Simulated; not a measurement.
# FGeH₂S−: functionals against CCSD(T) at one geometry

Aim: energy, forces and dipole at a structure displaced at random from a GFN2-xTB minimum, from CCSD(T) and from density functionals.

Method: single points in def2-TZVPPD; program: unnamed code, Gaussian basis.

Correlated methods freeze the cores. Filled d shells of the heavier atoms are correlated.

### 1 The system as given

SMILES `[F][GeH2][S-]`, 5 atoms, charge -1, spin multiplicity 1.

Atoms are counted from 1 here; the program's logs count them from 0.

Bond lengths: F1–Ge2 1.924 Å, Ge2–S3 1.891 Å, Ge2–H4 1.785 Å, Ge2–H5 1.665 Å. Angles: F1–Ge2–S3 119.8°, F1–Ge2–H4 91.0°, F1–Ge2–H5 93.2°, S3–Ge2–H4 119.4°, S3–Ge2–H5 127.1°, H4–Ge2–H5 98.0°.

Geometry (Å):

```xyz
5
FGeH2S
F    -0.2131   -0.6045    1.6283
Ge   -0.0714    0.1025   -0.1559
S    -1.4280    1.2350   -0.8290
H     0.1105   -1.5413   -0.8269
H     1.5455    0.4627    0.0137
```

### 2 CCSD(T)/def2-TZVPPD

File run/in.yaml:

```yaml
crystal:
  periodic: [false, false, false]
  atoms:
    - {symbol: F, position_ang: [-0.213100, -0.604500, 1.628300]}
    - {symbol: Ge, position_ang: [-0.071400, 0.102500, -0.155900]}
    - {symbol: S, position_ang: [-1.428000, 1.235000, -0.829000]}
    - {symbol: H, position_ang: [0.110500, -1.541300, -0.826900]}
    - {symbol: H, position_ang: [1.545500, 0.462700, 0.013700]}
basis:
  gaussian: {orbitals: "def2-TZVPPD.json"}
total_charge: -1
correlation: {method: ccsd_t}
output: {forces: true}
```

The basis file named in the input lies beside it (Basis Set Exchange, JSON).

The command line of these runs was not kept.

Standard output, shortened:

```text
Functional definition: HF
  name "HF"
  cite "Fock, Z. Phys. 61, 126 (1930) doi:10.1007/BF01340294"
  parent pbe
[...]
1072 factors; integrals over basis functions are off by at most 7.2e-4 eV
[...]
mean field -70031.88922326 eV, -2573.6244596353 hartree, gradient 7.6e-6 eV, S^2 0.000000; 0 other end points of the search recorded, 0 dependent functions left out
15 core orbitals not correlated: weight in the atoms' cores, before any rotation towards them, 1.000 or more for the frozen orbitals, at most 0.000 for the correlated occupied ones
reference -70031.88922326 eV, -2573.6244596353 hartree; 15, 15 occupied and 149, 149 virtual orbitals, 1072 factors
second order -19.11986388 eV of doubles, -0.00000000 eV of singles
cycle   1  -18.94239297 eV  change    1.8e-1 eV  update   1.1e-1
[...]
cycle  12  -19.57797192 eV  change   -1.5e-7 eV  update   2.8e-6
perturbative correction -0.79121898 eV, -0.0290767614 hartree
[...]
working
working
Total energy: -70052.25841417 eV, -2574.3730135945 hartree
Atom 0 at    -0.213100    -0.604500     1.628300 Å, force    -0.072947     0.840147    -1.384151 eV/Å
Atom 1 at    -0.071400     0.102500    -0.155900 Å, force     6.444037    -6.927660     3.253267 eV/Å
Atom 2 at    -1.428000     1.235000    -0.829000 Å, force    -4.775399     4.197382    -2.242962 eV/Å
Atom 3 at     0.110500    -1.541300    -0.826900 Å, force    -0.278006     1.823794     0.554830 eV/Å
Atom 4 at     1.545500     0.462700     0.013700 Å, force    -1.317685     0.066338    -0.180984 eV/Å
Dipole moment:     0.218835     0.078937    -0.164621 e Å
```

Run time: 3.3 min. Hardware: 4 threads, shared host; peak memory 3.1 GiB.

### 3 PBE0-D4/def2-TZVPPD

Edit run/in.yaml of step 2 so:

```diff
@@ -11,3 +11,3 @@
 total_charge: -1
-correlation: {method: ccsd_t}
-output: {forces: true}
+hamiltonian: {xc: pbe0, dispersion: d4}
+output: {forces: true, orbitals: {seedname: orbitals}}
```

Standard output, shortened:

```text
Functional definition: PBE0
  name "PBE0"
  cite "Adamo & Barone, J. Chem. Phys. 110, 6158 (1999) doi:10.1063/1.478522"
  cite "Perdew, Burke & Ernzerhof, Phys. Rev. Lett. 77, 3865 (1996) doi:10.1103/PhysRevLett.77.3865"
[... 1 set-up line as earlier in the session ...]
[...]
1097 factors; their error is unknown
[...]
mean field -70093.60024838 eV, -2575.8922979792 hartree, gradient 5.5e-5 eV, S^2 0.000000; 0 other end points of the search recorded, 0 dependent functions left out
[...]
reference -70093.60028940 eV, -2575.8922994868 hartree; 30, 30 occupied and 149, 149 virtual orbitals, 1097 factors
Total energy: -70093.69953279 eV, -2575.8959466142 hartree
Atom 0 at    -0.213100    -0.604500     1.628300 Å, force    -0.075246     0.801364    -1.301990 eV/Å
Atom 1 at    -0.071400     0.102500    -0.155900 Å, force     6.069667    -6.572668     3.066316 eV/Å
Atom 2 at    -1.428000     1.235000    -0.829000 Å, force    -4.520502     3.979740    -2.114899 eV/Å
Atom 3 at     0.110500    -1.541300    -0.826900 Å, force    -0.265074     1.707512     0.515028 eV/Å
Atom 4 at     1.545500     0.462700     0.013700 Å, force    -1.208845     0.084052    -0.164455 eV/Å
Dipole moment:     0.217511     0.079000    -0.159337 e Å
```

Wall time 2.1 s (4 threads, shared host); peak memory 0.43 GiB.

### 4 wB97M-V/def2-TZVPPD

Edit run/in.yaml of step 3 so:

```diff
@@ -11,3 +11,3 @@
 total_charge: -1
-hamiltonian: {xc: pbe0, dispersion: d4}
-output: {forces: true, orbitals: {seedname: orbitals}}
+hamiltonian: {xc: {name: wB97M-V}}
+output: {forces: true}
```

Standard output, shortened:

```text
Functional definition: wB97M-V
  name "wB97M-V"
  cite "Mardirossian & Head-Gordon, J. Chem. Phys. 144, 214110 (2016) doi:10.1063/1.4952647"
  cite "Becke, J. Chem. Phys. 107, 8554 (1997) doi:10.1063/1.475007"
  cite "Vydrov & Van Voorhis, J. Chem. Phys. 133, 244103 (2010) doi:10.1063/1.3521275"
  # Of w^i u^j: cxij and so on, Table III.
[...]
  gx(w, u) = 1 - cx + cx01*u + cx10*w
  gss(w, u) = css00 + css04*u^4 + css10*w + css20*w^2 + css43*w^4*u^3
  gos(w, u) = cos00 + cos10*w + (cos20 + cos21*u)*w^2 + (cos60 + cos61*u)*w^6
[...]
      + integral(e_c_pw_mod_opposite_spin*gos(b97_w_opposite, b97_u_opposite)) + vv10(b, c)
1047 factors; their error is unknown
237 factors; integrals over basis functions are off by at most 3.8e-5 eV
[...]
mean field -70102.62216836 eV, -2576.2238474235 hartree, gradient 7.2e-5 eV, S^2 0.000000; 0 other end points of the search recorded, 0 dependent functions left out
[...]
reference -70102.62223251 eV, -2576.2238497806 hartree; 30, 30 occupied and 149, 149 virtual orbitals, 1047 factors
Total energy: -70102.62223251 eV, -2576.2238497806 hartree
Atom 0 at    -0.213100    -0.604500     1.628300 Å, force    -0.076608     0.797952    -1.295826 eV/Å
Atom 1 at    -0.071400     0.102500    -0.155900 Å, force     6.228337    -6.677877     3.018276 eV/Å
Atom 2 at    -1.428000     1.235000    -0.829000 Å, force    -4.536363     3.990080    -2.118296 eV/Å
Atom 3 at     0.110500    -1.541300    -0.826900 Å, force    -0.282173     1.832283     0.569599 eV/Å
Atom 4 at     1.545500     0.462700     0.013700 Å, force    -1.333193     0.057563    -0.173752 eV/Å
Dipole moment:     0.220213     0.084169    -0.161243 e Å
```

It took 6 s on 4 threads, shared host; peak memory 0.54 GiB.

### 5 r2SCAN-D4/def2-TZVPPD

Edit run/in.yaml of step 4 so:

```diff
@@ -11,3 +11,3 @@
 total_charge: -1
-hamiltonian: {xc: {name: wB97M-V}}
+hamiltonian: {xc: r2scan, dispersion: d4}
 output: {forces: true}
```

The log in run was not kept; the run's report gives a total energy of -70105.122839 eV.

Run time: 2.9 s. Hardware: 4 threads, shared host; peak memory 0.24 GiB.

### 6 PBE-D4/def2-TZVPPD

Edit run/in.yaml of step 5 so:

```diff
@@ -11,3 +11,3 @@
 total_charge: -1
-hamiltonian: {xc: r2scan, dispersion: d4}
+hamiltonian: {xc: pbe, dispersion: d4}
 output: {forces: true}
```

The log in run was not kept; the run's report gives a total energy of -70091.486925 eV.

It took 1.4 s on 4 threads, shared host; peak memory 0.22 GiB.

### 7 LC-wPBE/def2-TZVPPD

Edit run/in.yaml of step 6 so:

```diff
@@ -11,3 +11,3 @@
 total_charge: -1
-hamiltonian: {xc: pbe, dispersion: d4}
+hamiltonian: {xc: {name: LC-wPBE}}
 output: {forces: true}
```

Standard output, shortened:

```text
Functional definition: LC-wPBE
  name "LC-wPBE"
  cite "Vydrov & Scuseria, J. Chem. Phys. 125, 234109 (2006) doi:10.1063/1.2409292"
  cite "Heyd & Scuseria, J. Chem. Phys. 120, 7274 (2004) doi:10.1063/1.1668634"
  cite "Ernzerhof & Perdew, J. Chem. Phys. 109, 3313 (1998) doi:10.1063/1.476928"
[... 2 set-up lines as earlier in the session ...]
[...]
1006 factors; their error is unknown
309 factors; integrals over basis functions are off by at most 8.8e-5 eV
[...]
mean field -70095.14258915 eV, -2575.9489779570 hartree, gradient 6.4e-5 eV, S^2 0.000000; 0 other end points of the search recorded, 0 dependent functions left out
[...]
reference -70095.14258915 eV, -2575.9489779573 hartree; 30, 30 occupied and 149, 149 virtual orbitals, 1006 factors
Total energy: -70095.14258915 eV, -2575.9489779573 hartree
Atom 0 at    -0.213100    -0.604500     1.628300 Å, force    -0.072692     0.856160    -1.414704 eV/Å
Atom 1 at    -0.071400     0.102500    -0.155900 Å, force     6.036497    -6.601798     2.937357 eV/Å
Atom 2 at    -1.428000     1.235000    -0.829000 Å, force    -4.194099     3.715618    -1.950499 eV/Å
Atom 3 at     0.110500    -1.541300    -0.826900 Å, force    -0.302697     1.985839     0.620655 eV/Å
Atom 4 at     1.545500     0.462700     0.013700 Å, force    -1.467009     0.044180    -0.192809 eV/Å
Dipole moment:     0.251895     0.059900    -0.156690 e Å
```

Wall time 1.8 s (4 threads, shared host); peak memory 0.28 GiB.

### 8 BLYP-D4/def2-TZVPPD

Edit run/in.yaml of step 7 so:

```diff
@@ -11,3 +11,3 @@
 total_charge: -1
-hamiltonian: {xc: {name: LC-wPBE}}
+hamiltonian: {xc: {name: BLYP}, dispersion: d4}
 output: {forces: true}
```

Standard output, shortened:

```text
Functional definition: BLYP
  name "BLYP"
  cite "Becke, Phys. Rev. A 38, 3098 (1988) doi:10.1103/PhysRevA.38.3098"
  cite "Lee, Yang & Parr, Phys. Rev. B 37, 785 (1988) doi:10.1103/PhysRevB.37.785"
[...]
1006 factors; their error is unknown
[...]
mean field -70108.41379660 eV, -2576.4366858355 hartree, gradient 6.7e-5 eV, S^2 0.000000; 0 other end points of the search recorded, 0 dependent functions left out
[...]
reference -70108.41412602 eV, -2576.4366979415 hartree; 30, 30 occupied and 149, 149 virtual orbitals, 1006 factors
Total energy: -70108.67010650 eV, -2576.4461050507 hartree
Atom 0 at    -0.213100    -0.604500     1.628300 Å, force    -0.130046     0.519804    -0.608752 eV/Å
Atom 1 at    -0.071400     0.102500    -0.155900 Å, force     6.245463    -6.374159     2.731100 eV/Å
Atom 2 at    -1.428000     1.235000    -0.829000 Å, force    -4.987190     4.360183    -2.353028 eV/Å
Atom 3 at     0.110500    -1.541300    -0.826900 Å, force    -0.218774     1.359763     0.372098 eV/Å
Atom 4 at     1.545500     0.462700     0.013700 Å, force    -0.909453     0.134408    -0.141418 eV/Å
Dipole moment:     0.186511     0.094738    -0.155854 e Å
```

It took 1.5 s on 4 threads, shared host; peak memory 0.22 GiB.

### 9 Comparison

| method | RMS force component (eV/Å) | RMS error against CCSD(T) (eV/Å) | angle to CCSD(T) forces (°) |
| --- | --- | --- | --- |
| CCSD(T) | 3.201 | reference | reference |
| PBE0-D4 | 3.025 | 0.176 | 0.3 |
| wB97M-V | 3.070 | 0.139 | 0.9 |
| r2SCAN-D4 | 3.002 | 0.200 | 0.4 |
| PBE-D4 | 2.991 | 0.304 | 4.1 |
| LC-wPBE | 2.980 | 0.269 | 2.8 |
| BLYP-D4 | 3.056 | 0.350 | 5.8 |

Cost and force error (times from a shared host):

| method | time | RMS force error (eV/Å) |
| --- | --- | --- |
| CCSD(T) | 3.3 min | 0 |
| PBE0-D4 | 2.1 s | 0.176 |
| wB97M-V | 6 s | 0.139 |
| r2SCAN-D4 | 2.9 s | 0.200 |
| PBE-D4 | 1.4 s | 0.304 |
| LC-wPBE | 1.8 s | 0.269 |
| BLYP-D4 | 1.5 s | 0.350 |

### 10 Outcome

| quantity | value |
| --- | --- |
| RMS force component | 2.980 to 3.201 eV/Å over the methods |
| RMS force error | PBE0-D4 0.176, wB97M-V 0.139, r2SCAN-D4 0.200, PBE-D4 0.304, LC-wPBE 0.269, BLYP-D4 0.350 eV/Å |
| HOMO and LUMO, PBE0-D4 | -1.91 and 3.73 eV |
| T1 diagnostic | 0.013 |

What this shows: For forces wB97M-V does best and BLYP-D4 worst. Frozen-core CCSD(T) forces in triple zeta carry basis errors of their own, and this is one geometry, so small gaps rank nothing.
